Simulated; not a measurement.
**GeN2H (doublet): from a generated start to a stationary point**

Aim: relax a generated start of GeN2H (doublet) and see which bonds hold.

Program: an electronic-structure code, Gaussian basis. Level of theory: UKS PBE0/def2-TZVP. These are calculated values, not measurements.

## 1. The starting structure

4 atoms, charge 0, spin multiplicity 2.

Atoms are counted from 1 here; the program's logs count them from 0.

Bond lengths: Ge1–N2 1.668 Å, N2–N3 1.260 Å, N3–H4 1.028 Å. Angles: Ge1–N2–N3 171.7°, N2–N3–H4 113.2°.

The start was built by rule and, where that kept it together, relaxed with GFN2-xTB. Sticks and bond lists go by distance. No spin-orbit coupling is included. 

## 2. Relaxation

in.yaml reads:

```yaml
crystal:
  periodic: [false, false, false]
  atoms:
    - {symbol: Ge, position_ang: [-2.006550, -0.152020, -0.001689]}
    - {symbol: N, position_ang: [-0.339024, -0.131704, -0.000877]}
    - {symbol: N, position_ang: [0.909292, -0.299362, -0.001599]}
    - {symbol: H, position_ang: [1.436282, 0.583086, 0.004165]}
basis:
  gaussian: {orbitals: def2-TZVP}
magnetization: {spin_polarized: true, initial_magnetization: 1}
hamiltonian: {xc: pbe0}
relax: {f_tol: 0.004, max_steps: 80}
```

The run is started by

```
dft run in.yaml --threads 1 --pin off --events-out ev --progress --plain --max-ram 2176MiB
```

What it wrote:

```text
Functional definition: PBE0
  name "PBE0"
  cite "Adamo & Barone, J. Chem. Phys. 110, 6158 (1999) doi:10.1063/1.478522"
  cite "Perdew, Burke & Ernzerhof, Phys. Rev. Lett. 77, 3865 (1996) doi:10.1103/PhysRevLett.77.3865"
  parent pbe
  parameter a = 0.25
  parameter kappa = 0.804
  parameter beta = 0.06672455060314922
  exchange = (1 - a)*pbe_x(kappa = kappa, mu = beta*pi^2/3) + a*exact_x
  correlation = pbe_c(beta = beta)
755 factors; their error is unknown
mean field evaluation 1: about -59492.4230 eV, gradient 4.5e1 eV
mean field evaluation 2: about -59416.2799 eV, gradient 1.1e2 eV
mean field evaluation 4: about -59501.4811 eV, gradient 1.4e1 eV
mean field evaluation 8: about -59502.4773 eV, gradient 2.5e-1 eV
mean field evaluation 16: about -59502.7622 eV, gradient 2.6e-3 eV
mean field evaluation 32: about -59501.1313 eV, gradient 7.2e0 eV
mean field -59502.76219017 eV, -2186.6861780681 hartree, gradient 3.8e-5 eV, S^2 0.766898; 4 other end points of the search recorded, 0 dependent functions left out
the calculation of the forces begins
reference -59502.76220961 eV, -2186.6861787825 hartree; 24, 23 occupied and 92, 93 virtual orbitals, 755 factors
relax step   1: F+E_penalty+E_count = -59502.76219017 eV  Δ(F+E_penalty+E_count) = +0.000e0 eV  max|allowed force component| = 2.779e0 eV/Å  Δτ_max = 0.0000 Å  (73 SCF iters, accepted)
these checks for a lower state are left out or cut short: starts, cluster_reference, orbital_swaps, neighbouring_geometries, increment
755 factors; their error is unknown
mean field -59502.81333532 eV, -2186.6880576176 hartree, gradient 7.5e-6 eV, S^2 0.767472; 0 other end points of the search recorded, 0 dependent functions left out
the calculation of the forces begins
reference -59502.81335483 eV, -2186.6880583345 hartree; 24, 23 occupied and 92, 93 virtual orbitals, 755 factors
relax step   2: F+E_penalty+E_count = -59502.81333532 eV  Δ(F+E_penalty+E_count) = -5.115e-2 eV  max|allowed force component| = 1.409e0 eV/Å  Δτ_max = 0.0185 Å  (49 SCF iters, accepted)
these checks for a lower state are left out or cut short: starts, cluster_reference, orbital_swaps, neighbouring_geometries, increment
755 factors; their error is unknown
mean field -59502.83158048 eV, -2186.6887281149 hartree, gradient 6.0e-5 eV, S^2 0.768156; 0 other end points of the search recorded, 0 dependent functions left out
the calculation of the forces begins
reference -59502.83160012 eV, -2186.6887288366 hartree; 24, 23 occupied and 92, 93 virtual orbitals, 755 factors
relax step   3: F+E_penalty+E_count = -59502.83158048 eV  Δ(F+E_penalty+E_count) = -1.825e-2 eV  max|allowed force component| = 1.236e-1 eV/Å  Δτ_max = 0.0180 Å  (49 SCF iters, accepted)
these checks for a lower state are left out or cut short: starts, cluster_reference, orbital_swaps, neighbouring_geometries, increment
755 factors; their error is unknown
mean field -59502.83190294 eV, -2186.6887399649 hartree, gradient 1.2e-5 eV, S^2 0.768309; 0 other end points of the search recorded, 0 dependent functions left out
the calculation of the forces begins
reference -59502.83192259 eV, -2186.6887406873 hartree; 24, 23 occupied and 92, 93 virtual orbitals, 755 factors
relax step   4: F+E_penalty+E_count = -59502.83190294 eV  Δ(F+E_penalty+E_count) = -3.225e-4 eV  max|allowed force component| = 5.152e-2 eV/Å  Δτ_max = 0.0032 Å  (48 SCF iters, accepted)
these checks for a lower state are left out or cut short: starts, cluster_reference, orbital_swaps, neighbouring_geometries, increment
755 factors; their error is unknown
mean field evaluation 64: about -59502.8108 eV, gradient 2.7e-4 eV
mean field -59502.81083106 eV, -2186.6879655877 hartree, gradient 7.9e-6 eV, S^2 0.766814; 0 other end points of the search recorded, 0 dependent functions left out
the calculation of the forces begins
reference -59502.81085083 eV, -2186.6879663142 hartree; 24, 23 occupied and 92, 93 virtual orbitals, 755 factors
relax step   5: F+E_penalty+E_count = -59502.81083106 eV  Δ(F+E_penalty+E_count) = +2.107e-2 eV  max|allowed force component| = 1.533e0 eV/Å  Δτ_max = 0.0204 Å  (50 SCF iters, rejected (line search))
these checks for a lower state are left out or cut short: starts, cluster_reference, orbital_swaps, neighbouring_geometries, increment
755 factors; their error is unknown
mean field -59502.83198208 eV, -2186.6887428734 hartree, gradient 1.3e-5 eV, S^2 0.768238; 0 other end points of the search recorded, 0 dependent functions left out
the calculation of the forces begins
reference -59502.83200174 eV, -2186.6887435959 hartree; 24, 23 occupied and 92, 93 virtual orbitals, 755 factors
relax step   6: F+E_penalty+E_count = -59502.83198208 eV  Δ(F+E_penalty+E_count) = -7.914e-5 eV  max|allowed force component| = 1.317e-2 eV/Å  Δτ_max = 0.0047 Å  (46 SCF iters, accepted)
these checks for a lower state are left out or cut short: starts, cluster_reference, orbital_swaps, neighbouring_geometries, increment
755 factors; their error is unknown
mean field -59502.83198718 eV, -2186.6887430606 hartree, gradient 1.4e-5 eV, S^2 0.768243; 0 other end points of the search recorded, 0 dependent functions left out
the calculation of the forces begins
reference -59502.83200684 eV, -2186.6887437831 hartree; 24, 23 occupied and 92, 93 virtual orbitals, 755 factors
relax step   7: F+E_penalty+E_count = -59502.83198718 eV  Δ(F+E_penalty+E_count) = -5.095e-6 eV  max|allowed force component| = 9.515e-4 eV/Å  Δτ_max = 0.0008 Å  (50 SCF iters, accepted)
755 factors; their error is unknown
mean field evaluation 96: about -59502.5458 eV, gradient 2.7e-1 eV
mean field -59502.83198718 eV, -2186.6887430606 hartree, gradient 1.4e-5 eV, S^2 0.768243; 5 other end points of the search recorded, 0 dependent functions left out
the calculation of the forces begins
reference -59502.83200684 eV, -2186.6887437831 hartree; 24, 23 occupied and 92, 93 virtual orbitals, 755 factors
Total energy: -59502.83200684 eV, -2186.6887437831 hartree
Atom 0 at    -2.028286    -0.135230    -0.001560 Å, force     0.000148    -0.000084    -0.000000 eV/Å
Atom 1 at    -0.303194    -0.147641    -0.001036 Å, force     0.000432     0.000021     0.000000 eV/Å
Atom 2 at     0.922488    -0.314747    -0.001659 Å, force    -0.000952    -0.000384    -0.000003 eV/Å
Atom 3 at     1.408992     0.597618     0.004255 Å, force     0.000371     0.000446     0.000003 eV/Å
Dipole moment:    -0.150110     0.270951     0.001654 e Å
```

It took 52 s on 1 thread of Arm Neoverse V1, shared host; peak memory 0.25 GiB.

Step by step: (the energy doesn't fall at every step)

| step | energy from step 1 (eV) | largest force component (eV/Å) |
| --- | --- | --- |
| 1 | 0.0000 | 2.7786 |
| 2 | -0.0511 | 1.4090 |
| 3 | -0.0694 | 0.1236 |
| 4 | -0.0697 | 0.0515 |
| 5 | -0.0486 | 1.5327 |
| 6 | -0.0698 | 0.0132 |
| 7 | -0.0698 | 0.0010 |

Close pairs (by a distance rule), those that changed most:

| bond | before (Å) | after (Å) | change (Å) |
| --- | --- | --- | --- |
| Ge1–N2 | 1.668 | 1.725 | +0.057 |
| N2–N3 | 1.260 | 1.237 | -0.023 |
| N3–H4 | 1.028 | 1.034 | +0.006 |

Mulliken charges at the end point, from the report:

| atom | value (e) |
| --- | --- |
| Ge1 | 0.19 |
| N2 | -0.20 |
| N3 | -0.22 |
| H4 | 0.23 |

At the end: Bond lengths: Ge1–N2 1.725 Å, N2–N3 1.237 Å, N3–H4 1.034 Å. Angles: Ge1–N2–N3 172.6°, N2–N3–H4 110.3°.

## 3. What came out

| quantity | value |
| --- | --- |
| steps | 7 |
| energy gained | 0.070 eV |
| shift from the start (rms) | 0.030 Å |
| total energy | -59502.8320 eV |
| dipole moment | 1.49 D |
| ⟨S²⟩ | 0.768 |

The bonds of the start are those of the end. Ge1–N2 went from 1.668 to 1.725 Å. No vibrations were run, so this is a stationary point, not a proven minimum, and this spin need not be the ground state's.
